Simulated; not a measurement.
# Molecular dynamics of NaFe2O4

input.yaml

```yaml
accuracy: low
crystal:
  lattice:
    - [-2.934551, -5.17609, 0.0]
    - [3.202159, -5.17609, 0.0]
    - [-0.088219, -1.650522, 5.684596]
  atoms:
    - { symbol: Na, position: [0.09057362, 0.31013151, 0.48787654] }
    - { symbol: Fe, position: [0.01462837, 0.50772806, 0.00260622], spin: 2.5 }
    - { symbol: Fe, position: [0.52589029, 0.47618454, 0.03048813], spin: 2.5 }
    - { symbol: O, position: [0.32465689, 0.30155648, 0.83626997] }
    - { symbol: O, position: [0.8546925, 0.35505633, 0.86528841] }
    - { symbol: O, position: [0.68053991, 0.68989738, 0.12157371] }
    - { symbol: O, position: [0.17561046, 0.60022837, 0.16747056] }
    - { symbol: Na, position: [0.71521492, 0.90868035, 0.52259298] }
    - { symbol: Fe, position: [0.50182463, -0.02076138, -0.0344552], spin: 2.5 }
    - { symbol: Fe, position: [0.01407629, -0.02226483, -0.00096101], spin: 2.5 }
    - { symbol: O, position: [0.83638794, 0.96297807, 0.79809267] }
    - { symbol: O, position: [0.42137854, 0.7746287, 0.85111621] }
    - { symbol: O, position: [0.1734684, 0.06273283, 0.1966676] }
    - { symbol: O, position: [0.61540333, 0.1448379, 0.1565812] }
magnetization:
  spin_polarized: true
basis:
  ecutwfc: 420.0
kpoints:
  mp_grid: { grid: [2, 2, 2] }
hamiltonian:
  xc: pbesol
scf:
  occupations: { method: fermi_dirac, width: 0.05 }
  lower_state_search: "off"
md:
  timestep: 1
  n_steps: 280
  ensemble: nvt_nose_hoover
  temperature: 910.0
  initial_velocities: maxwell_boltzmann
  seed: 340968
  nose_hoover: { tau: 200.0, chain_length: 3 }
```

Command:

```bash
$ dft run input.yaml --threads 2 --pin off --max-ram 5120MiB --backend cpu --events-out ev --progress --plain --runs-dir out
```

It goes on from the last frame of an earlier run, with new velocities.

Output, in part (warnings, step lines):

```
md step     0: t =     0.00 fs  T =   910.0 K  F+E_penalty+E_count = -25229.57589687 eV  E_kin = 1.529146 eV  conserved = -25228.04675108 eV  (44 SCF iters)
md step     1: t =     1.00 fs  T =   932.0 K  F+E_penalty+E_count = -25229.61303819 eV  E_kin = 1.566057 eV  conserved = -25228.04698048 eV  (20 SCF iters)
md step     2: t =     2.00 fs  T =   953.4 K  F+E_penalty+E_count = -25229.64925511 eV  E_kin = 1.602059 eV  conserved = -25228.04719374 eV  (19 SCF iters)
md step     3: t =     3.00 fs  T =   972.5 K  F+E_penalty+E_count = -25229.68148185 eV  E_kin = 1.634113 eV  conserved = -25228.04736078 eV  (17 SCF iters)
md step     4: t =     4.00 fs  T =   987.8 K  F+E_penalty+E_count = -25229.70729871 eV  E_kin = 1.659815 eV  conserved = -25228.04746368 eV  (20 SCF iters)
md step     5: t =     5.00 fs  T =   998.4 K  F+E_penalty+E_count = -25229.72525776 eV  E_kin = 1.677729 eV  conserved = -25228.04748940 eV  (23 SCF iters)
md step     6: t =     6.00 fs  T =  1004.3 K  F+E_penalty+E_count = -25229.73509533 eV  E_kin = 1.687596 eV  conserved = -25228.04743317 eV  (23 SCF iters)
md step     7: t =     7.00 fs  T =  1005.9 K  F+E_penalty+E_count = -25229.73777605 eV  E_kin = 1.690366 eV  conserved = -25228.04730785 eV  (21 SCF iters)
[... lines left out ...]
md step   275: t =   275.00 fs  T =  1056.0 K  F+E_penalty+E_count = -25230.36571008 eV  E_kin = 1.774400 eV  conserved = -25228.04962109 eV  (23 SCF iters)
Error: SIGTERM received: cancelled by the caller after 1 completed SCF iterations
```

The steps, from the saved trajectory:

```csv
time (fs),T (K),potential energy less start (eV),conserved less start (meV/atom)
0,910,0.000,0.00
9,1002,-0.155,-0.01
18,1069,-0.268,-0.03
27,1117,-0.351,-0.01
36,1148,-0.407,0.01
45,1256,-0.595,0.00
54,1312,-0.700,-0.03
63,1146,-0.434,-0.01
72,1008,-0.216,0.02
81,1024,-0.258,-0.01
90,1060,-0.336,-0.12
99,1077,-0.383,-0.13
108,1028,-0.319,-0.14
117,873,-0.076,-0.10
126,1020,-0.342,-0.15
135,1110,-0.518,-0.18
144,906,-0.197,-0.14
153,863,-0.145,-0.13
162,1070,-0.515,-0.16
171,1224,-0.806,-0.22
180,886,-0.267,-0.14
189,621,0.157,-0.09
198,822,-0.201,-0.16
207,913,-0.380,-0.19
216,745,-0.121,-0.12
225,793,-0.224,-0.18
234,827,-0.305,-0.21
243,617,0.028,-0.12
252,676,-0.089,-0.17
261,851,-0.403,-0.17
270,1014,-0.702,-0.18
```

The run was cut off at its time limit. The conserved energy stayed within 0.23 meV per atom of its start (net change -0.2 meV per atom), so the integration is sound. The run was cut off by its time limit. A run of 0.28 ps of so small a system gives no equilibrium averages. No Hubbard correction was used and the magnetic state wasn't searched. Limits of this set-up: coarse k mesh, low accuracy level.

Mean squared displacements from the first frame to the last, about the centre of mass: Na 2.42 Å², Fe 0.07 Å², O 0.34 Å².

Last frame:

```xyz
14
Lattice="-2.9346 -5.1761 0.0000 3.2022 -5.1761 0.0000 -0.0882 -1.6505 5.6846" Properties=species:S:1:pos:R:3
Na -0.439 -4.232 2.860
Fe 1.670 -2.626 -0.111
Fe 0.231 -5.164 0.100
O -0.163 -5.278 4.852
O -1.476 -7.714 4.815
O 0.517 -6.678 1.115
O 1.749 -4.274 0.687
Na -0.003 -8.254 2.629
Fe -1.523 -2.558 0.151
Fe 0.017 0.123 -0.111
O 0.316 -10.162 4.742
O 1.928 -7.713 4.606
O 0.043 -1.834 0.993
O -1.749 -4.108 1.110
```

Time of the run: 49 min on 2 threads of Intel(R) Xeon(R) 6975P-C (Granite Rapids) (shared host), peak memory 1.2 GiB.
